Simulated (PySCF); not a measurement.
# Am⁶⁹⁺, Am⁷⁰⁺: ionisation energy in even-tempered 17s13p7d4f3g

Aim: the ionisation energy of americium from differences of total energies, at each level of theory, and how far each lands from the tabulated value where there is one.

Program: PySCF 2.14.0. Level of theory: unrestricted determinants in a Gaussian basis, no spin-orbit coupling in the energies. These are calculated values, not measurements, unless marked.

### Step 1. The system

| Property | Result |
| --- | --- |
| Element | americium (Z = 95) |
| Basis | an even-tempered Gaussian basis (17 s from 22 bohr⁻², ratio 2.5; 13 p from 29 bohr⁻², ratio 2.5; 7 d from 29 bohr⁻², ratio 2.5; 4 f from 110 bohr⁻², ratio 2.7; 3 g from 170 bohr⁻², ratio 2.7) |
| Hamiltonian | the spin-free X2C one-electron Hamiltonian (Gaussian nucleus) |
| State 1 | Am⁶⁹⁺: [Ar] 3d8, high-spin 3F determinant |
| State 2 | Am⁷⁰⁺: [Ar] 3d7, high-spin 4F determinant |
| Methods | UHF, LDA, PBE, PBE0, r2SCAN, BLYP, BHandHLYP, MP2 |
| Core shells frozen in the correlated runs | outer shells: [Ne] (for Am⁶⁹⁺) |

Outer shells as boxes (Hund's rule):

Am69+ [Ar] 3d8
```
[Ar] core
3d [↑↓][↑↓][↑↓][↑ ][↑ ]
```

Am70+ [Ar] 3d7
```
[Ar] core
3d [↑↓][↑↓][↑ ][↑ ][↑ ]
```

One driver process ran all states and methods and kept the integrals in memory. Each run is shown as a PySCF script that sums up its settings (the driver passes frozen orbitals as a list and adds second-order terms of double hybrids); the logs are those of the runs themselves. The driver starts from symmetry-adapted Hartree-Fock orbitals, holds the occupation by maximum overlap and uses a logarithmic radial grid for functionals, so a plain start would take other cycles.

The integrals over 146 functions and the set-up took 1.8 s of CPU time.

### Step 2. Am⁶⁹⁺: the ladder of methods

**UHF**

Contents of input.py:

```python
from pyscf import gto, scf, dft, mp, cc
mol = gto.M(atom="Am 0 0 0", charge=69, spin=2, symmetry="D2h",
            basis=gto.etbs([(0, 17, 22, 2.5), (1, 13, 29, 2.5), (2, 7, 29, 2.5), (3, 4, 110, 2.7), (4, 3, 170, 2.7)]),
            nucmod="G")
mf = scf.UHF(mol).sfx2c1e()
mf.irrep_nelec = {'Ag': (5, 3), 'B1g': (1, 1), 'B2g': (1, 1), 'B3g': (1, 1), 'B1u': (2, 2), 'B2u': (2, 2), 'B3u': (2, 2)}
mf.kernel()
```

Output:

```text
damping factor = 0
level_shift factor = 0
DIIS = <class 'pyscf.scf.diis.CDIIS'>
diis_start_cycle = 1
diis_space = 10
diis_damp = 0
SCF conv_tol = 1e-09
SCF conv_tol_grad = None
number electrons alpha = 14  beta = 12
cycle= 1 E= -25669.2446173504  delta_E= -0.0108  |g|= 0.0499  |ddm|= 0.00636
cycle= 2 E= -25669.2446243497  delta_E= -7e-06  |g|= 0.00135  |ddm|= 0.000185
cycle= 3 E= -25669.2446243552  delta_E= -5.51e-09  |g|= 6.23e-06  |ddm|= 5.57e-06
cycle= 4 E= -25669.2446243551  delta_E= 3.64e-11  |g|= 3.05e-07  |ddm|= 4.18e-08
converged SCF energy = -25669.2446243551  <S^2> = 2.0000619  2S+1 = 3.0000412
```

It used 21 s of CPU time after the integrals (shared host).

Orbital energies by shell (radii are means over both spins):

| shell | electrons | mean orbital energy (eV) | spread (eV) | rms radius (bohr) |
| --- | --- | --- | --- | --- |
| 1s α | 1 | -130698.5 | 0 | 0.0145 |
| 1s β | 1 | -130698.0 | 0 | 0.0145 |
| 2s α | 1 | -28793.2 | 0 | 0.0587 |
| 2s β | 1 | -28770.9 | 0 | 0.0587 |
| 2p α | 3 | -24702.4 | 0 | 0.0557 |
| 2p β | 3 | -24677.9 | 0 | 0.0557 |
| 3s α | 1 | -10653.4 | 0 | 0.146 |
| 3s β | 1 | -10622.7 | 0 | 0.146 |
| 3p α | 3 | -9486.7 | 0 | 0.150 |
| 3p β | 3 | -9450.9 | 0 | 0.150 |
| 3d α | 5 | -8515.9 | 10.531 | 0.137 |
| 3d β | 3 | -8496.4 | 0 | 0.137 |

⟨S²⟩ = 2.000, ⟨L²⟩ = 12.00.

Spin-orbit constants on these orbitals (cm⁻¹; bare nucleus, screened nucleus, mean field): 3d 811000, 725600, 715700. To first order in LS coupling the lowest level has J = 4 and lies 133 eV below the centre of the term.

Spin-orbit coupling is strong in this species (close to jj coupling), so the high-spin LS determinant is a model state, not a physical level.

**LDA**

input.py, as changed from the run before:

```diff
@@ -4,3 +4,3 @@
             nucmod="G")
-mf = scf.UHF(mol).sfx2c1e()
+mf = dft.UKS(mol, xc="LDA,VWN").sfx2c1e()
 mf.irrep_nelec = {'Ag': (5, 3), 'B1g': (1, 1), 'B2g': (1, 1), 'B3g': (1, 1), 'B1u': (2, 2), 'B2u': (2, 2), 'B3u': (2, 2)}
```

Output:

```text
damping factor = 0
level_shift factor = 0
DIIS = <class 'pyscf.scf.diis.CDIIS'>
diis_start_cycle = 1
diis_space = 10
diis_damp = 0
SCF conv_tol = 1e-09
SCF conv_tol_grad = None
number electrons alpha = 14  beta = 12
XC functionals = LDA,VWN
    P. A. M. Dirac.,  Math. Proc. Cambridge Philos. Soc. 26, 376 (1930)
    F. Bloch.,  Z. Phys. 57, 545 (1929)
    S. H. Vosko, L. Wilk, and M. Nusair.,  Can. J. Phys. 58, 1200 (1980)
cycle= 1 E= -25655.3482731914  delta_E= -0.0331  |g|= 0.109  |ddm|= 0.0297
cycle= 2 E= -25655.3482845125  delta_E= -1.13e-05  |g|= 0.00849  |ddm|= 0.000554
cycle= 3 E= -25655.3482846823  delta_E= -1.7e-07  |g|= 0.000451  |ddm|= 6.42e-05
cycle= 4 E= -25655.3482846829  delta_E= -6.26e-10  |g|= 3.45e-06  |ddm|= 3.77e-06
converged SCF energy = -25655.3482846829  <S^2> = 2.0000078  2S+1 = 3.0000052
```

It used 2.9 s of CPU time after the integrals (shared host).

**PBE**

input.py, as changed from the run before:

```diff
@@ -4,3 +4,3 @@
             nucmod="G")
-mf = dft.UKS(mol, xc="LDA,VWN").sfx2c1e()
+mf = dft.UKS(mol, xc="PBE").sfx2c1e()
 mf.irrep_nelec = {'Ag': (5, 3), 'B1g': (1, 1), 'B2g': (1, 1), 'B3g': (1, 1), 'B1u': (2, 2), 'B2u': (2, 2), 'B3u': (2, 2)}
```

Output:

```text
damping factor = 0
level_shift factor = 0
DIIS = <class 'pyscf.scf.diis.CDIIS'>
diis_start_cycle = 1
diis_space = 10
diis_damp = 0
SCF conv_tol = 1e-09
SCF conv_tol_grad = None
number electrons alpha = 14  beta = 12
XC functionals = PBE
    J. P. Perdew, K. Burke, and M. Ernzerhof.,  Phys. Rev. Lett. 77, 3865 (1996)
    J. P. Perdew, K. Burke, and M. Ernzerhof.,  Phys. Rev. Lett. 78, 1396 (1997)
    J. P. Perdew, K. Burke, and M. Ernzerhof.,  Phys. Rev. Lett. 77, 3865 (1996)
    J. P. Perdew, K. Burke, and M. Ernzerhof.,  Phys. Rev. Lett. 78, 1396 (1997)
cycle= 1 E= -25673.5567844102  delta_E= -0.0315  |g|= 0.043  |ddm|= 0.0222
cycle= 2 E= -25673.5567850983  delta_E= -6.88e-07  |g|= 0.000938  |ddm|= 0.000176
cycle= 3 E= -25673.5567851011  delta_E= -2.79e-09  |g|= 0.000103  |ddm|= 9.26e-06
cycle= 4 E= -25673.5567851012  delta_E= -6.91e-11  |g|= 2.46e-06  |ddm|= 9.03e-07
converged SCF energy = -25673.5567851012  <S^2> = 2.0000124  2S+1 = 3.0000083
```

CPU time 3.8 s on a shared host, the integrals not counted.

**PBE0**

input.py, as changed from the run before:

```diff
@@ -4,3 +4,3 @@
             nucmod="G")
-mf = dft.UKS(mol, xc="PBE").sfx2c1e()
+mf = dft.UKS(mol, xc="PBE0").sfx2c1e()
 mf.irrep_nelec = {'Ag': (5, 3), 'B1g': (1, 1), 'B2g': (1, 1), 'B3g': (1, 1), 'B1u': (2, 2), 'B2u': (2, 2), 'B3u': (2, 2)}
```

Output:

```text
damping factor = 0
level_shift factor = 0
DIIS = <class 'pyscf.scf.diis.CDIIS'>
diis_start_cycle = 1
diis_space = 10
diis_damp = 0
SCF conv_tol = 1e-09
SCF conv_tol_grad = None
number electrons alpha = 14  beta = 12
XC functionals = PBE0
    C. Adamo and V. Barone.,  J. Chem. Phys. 110, 6158 (1999)
    M. Ernzerhof and G. E. Scuseria.,  J. Chem. Phys. 110, 5029 (1999)
cycle= 1 E= -25672.8402738111  delta_E= -0.0194  |g|= 0.0328  |ddm|= 0.0164
cycle= 2 E= -25672.8402745845  delta_E= -7.73e-07  |g|= 0.00056  |ddm|= 9.46e-05
cycle= 3 E= -25672.8402745853  delta_E= -7.06e-10  |g|= 4.56e-05  |ddm|= 4.84e-06
cycle= 4 E= -25672.8402745853  delta_E= -2.18e-11  |g|= 3.34e-06  |ddm|= 4.18e-07
converged SCF energy = -25672.8402745853  <S^2> = 2.0000208  2S+1 = 3.0000139
```

CPU time 6.5 s on a shared host, the integrals not counted.

**r2SCAN**

input.py, as changed from the run before:

```diff
@@ -4,3 +4,3 @@
             nucmod="G")
-mf = dft.UKS(mol, xc="PBE0").sfx2c1e()
+mf = dft.UKS(mol, xc="R2SCAN").sfx2c1e()
 mf.irrep_nelec = {'Ag': (5, 3), 'B1g': (1, 1), 'B2g': (1, 1), 'B3g': (1, 1), 'B1u': (2, 2), 'B2u': (2, 2), 'B3u': (2, 2)}
```

Output:

```text
damping factor = 0
level_shift factor = 0
DIIS = <class 'pyscf.scf.diis.CDIIS'>
diis_start_cycle = 1
diis_space = 10
diis_damp = 0
SCF conv_tol = 1e-09
SCF conv_tol_grad = None
number electrons alpha = 14  beta = 12
XC functionals = R2SCAN
    J. W. Furness, A. D. Kaplan, J. Ning, J. P. Perdew, and J. Sun.,  J. Phys. Chem. Lett. 11, 8208-8215 (2020)
    J. W. Furness, A. D. Kaplan, J. Ning, J. P. Perdew, and J. Sun.,  J. Phys. Chem. Lett. 11, 9248-9248 (2020)
    J. W. Furness, A. D. Kaplan, J. Ning, J. P. Perdew, and J. Sun.,  J. Phys. Chem. Lett. 11, 8208-8215 (2020)
    J. W. Furness, A. D. Kaplan, J. Ning, J. P. Perdew, and J. Sun.,  J. Phys. Chem. Lett. 11, 9248-9248 (2020)
cycle= 1 E= -25673.3452919265  delta_E= -0.0191  |g|= 0.0431  |ddm|= 0.0129
cycle= 2 E= -25673.3452929926  delta_E= -1.07e-06  |g|= 0.000854  |ddm|= 0.000103
cycle= 3 E= -25673.3452929931  delta_E= -4.69e-10  |g|= 3.15e-05  |ddm|= 2.2e-06
converged SCF energy = -25673.3452929931  <S^2> = 2.0000296  2S+1 = 3.0000197
```

It used 8 s of CPU time after the integrals (shared host).

**BLYP**

input.py, as changed from the run before:

```diff
@@ -4,3 +4,3 @@
             nucmod="G")
-mf = dft.UKS(mol, xc="R2SCAN").sfx2c1e()
+mf = dft.UKS(mol, xc="BLYP").sfx2c1e()
 mf.irrep_nelec = {'Ag': (5, 3), 'B1g': (1, 1), 'B2g': (1, 1), 'B3g': (1, 1), 'B1u': (2, 2), 'B2u': (2, 2), 'B3u': (2, 2)}
```

Output:

```text
damping factor = 0
level_shift factor = 0
DIIS = <class 'pyscf.scf.diis.CDIIS'>
diis_start_cycle = 1
diis_space = 10
diis_damp = 0
SCF conv_tol = 1e-09
SCF conv_tol_grad = None
number electrons alpha = 14  beta = 12
XC functionals = BLYP
    A. D. Becke.,  Phys. Rev. A 38, 3098 (1988)
    C. Lee, W. Yang, and R. G. Parr.,  Phys. Rev. B 37, 785 (1988)
    B. Miehlich, A. Savin, H. Stoll, and H. Preuss.,  Chem. Phys. Lett. 157, 200 (1989)
cycle= 1 E= -25675.301045838  delta_E= -0.0329  |g|= 0.05  |ddm|= 0.0224
cycle= 2 E= -25675.3010467823  delta_E= -9.44e-07  |g|= 0.00189  |ddm|= 0.000186
cycle= 3 E= -25675.3010467875  delta_E= -5.19e-09  |g|= 0.000131  |ddm|= 1.1e-05
cycle= 4 E= -25675.3010467875  delta_E= -5.09e-11  |g|= 3.5e-06  |ddm|= 1.05e-06
converged SCF energy = -25675.3010467875  <S^2> = 2.0000121  2S+1 = 3.0000081
```

CPU time 3.8 s on a shared host, the integrals not counted.

**BHandHLYP**

input.py, as changed from the run before:

```diff
@@ -4,3 +4,3 @@
             nucmod="G")
-mf = dft.UKS(mol, xc="BLYP").sfx2c1e()
+mf = dft.UKS(mol, xc="BHANDHLYP").sfx2c1e()
 mf.irrep_nelec = {'Ag': (5, 3), 'B1g': (1, 1), 'B2g': (1, 1), 'B3g': (1, 1), 'B1u': (2, 2), 'B2u': (2, 2), 'B3u': (2, 2)}
```

Output:

```text
damping factor = 0
level_shift factor = 0
DIIS = <class 'pyscf.scf.diis.CDIIS'>
diis_start_cycle = 1
diis_space = 10
diis_damp = 0
SCF conv_tol = 1e-09
SCF conv_tol_grad = None
number electrons alpha = 14  beta = 12
XC functionals = BHANDHLYP
    A. D. Becke.,  J. Chem. Phys. 98, 1372 (1993)
    Defined through Gaussian implementation.
cycle= 1 E= -25672.9935872516  delta_E= -0.0126  |g|= 0.0341  |ddm|= 0.0118
cycle= 2 E= -25672.9935890043  delta_E= -1.75e-06  |g|= 0.000972  |ddm|= 0.000171
cycle= 3 E= -25672.9935890061  delta_E= -1.75e-09  |g|= 7.38e-05  |ddm|= 5.06e-06
cycle= 4 E= -25672.9935890061  delta_E= -2.55e-11  |g|= 2.51e-06  |ddm|= 5.63e-07
converged SCF energy = -25672.9935890061  <S^2> = 2.0000314  2S+1 = 3.0000209
```

It used 6.5 s of CPU time after the integrals (shared host).

**MP2 (outer shells)**

input.py, as changed from the run before:

```diff
@@ -4,4 +4,5 @@
             nucmod="G")
-mf = dft.UKS(mol, xc="BHANDHLYP").sfx2c1e()
+mf = scf.UHF(mol).sfx2c1e()
 mf.irrep_nelec = {'Ag': (5, 3), 'B1g': (1, 1), 'B2g': (1, 1), 'B3g': (1, 1), 'B1u': (2, 2), 'B2u': (2, 2), 'B3u': (2, 2)}
 mf.kernel()
+mp.UMP2(mf, frozen=5).kernel()
```

The driver printed no log here.

CPU time 7.2 s on a shared host, the integrals not counted.

With 16 electrons correlated, the MP2 correlation energy is -0.67193 hartree (-0.21752 same spin, -0.45441 opposite spin); the SCS form gives -0.61779. Largest pairs of shells: 3d-3d -0.2565, 3p-3d -0.2456, 3p-3p -0.0734, 3s-3d -0.0509, 3s-3p -0.0398.

Radial density 4πr²ρ of Am⁶⁹⁺ at UHF, without picture-change correction:

```
r (bohr)  density  spin density
0.000301     11.8         0.000
0.000507     21.4         0.000
0.000852     37.5        -0.001
 0.00143     62.6        -0.001
 0.00241     96.8        -0.002
 0.00405      132        -0.002
 0.00682      149        -0.001
  0.0115      130         0.010
  0.0193      121         0.133
  0.0325      171         1.191
  0.0546      153         6.518
  0.0918      127        16.249
   0.154      106        11.102
   0.260     8.59         0.866
   0.437   0.0303         0.004
```

(Continued in part 2 of 2.)
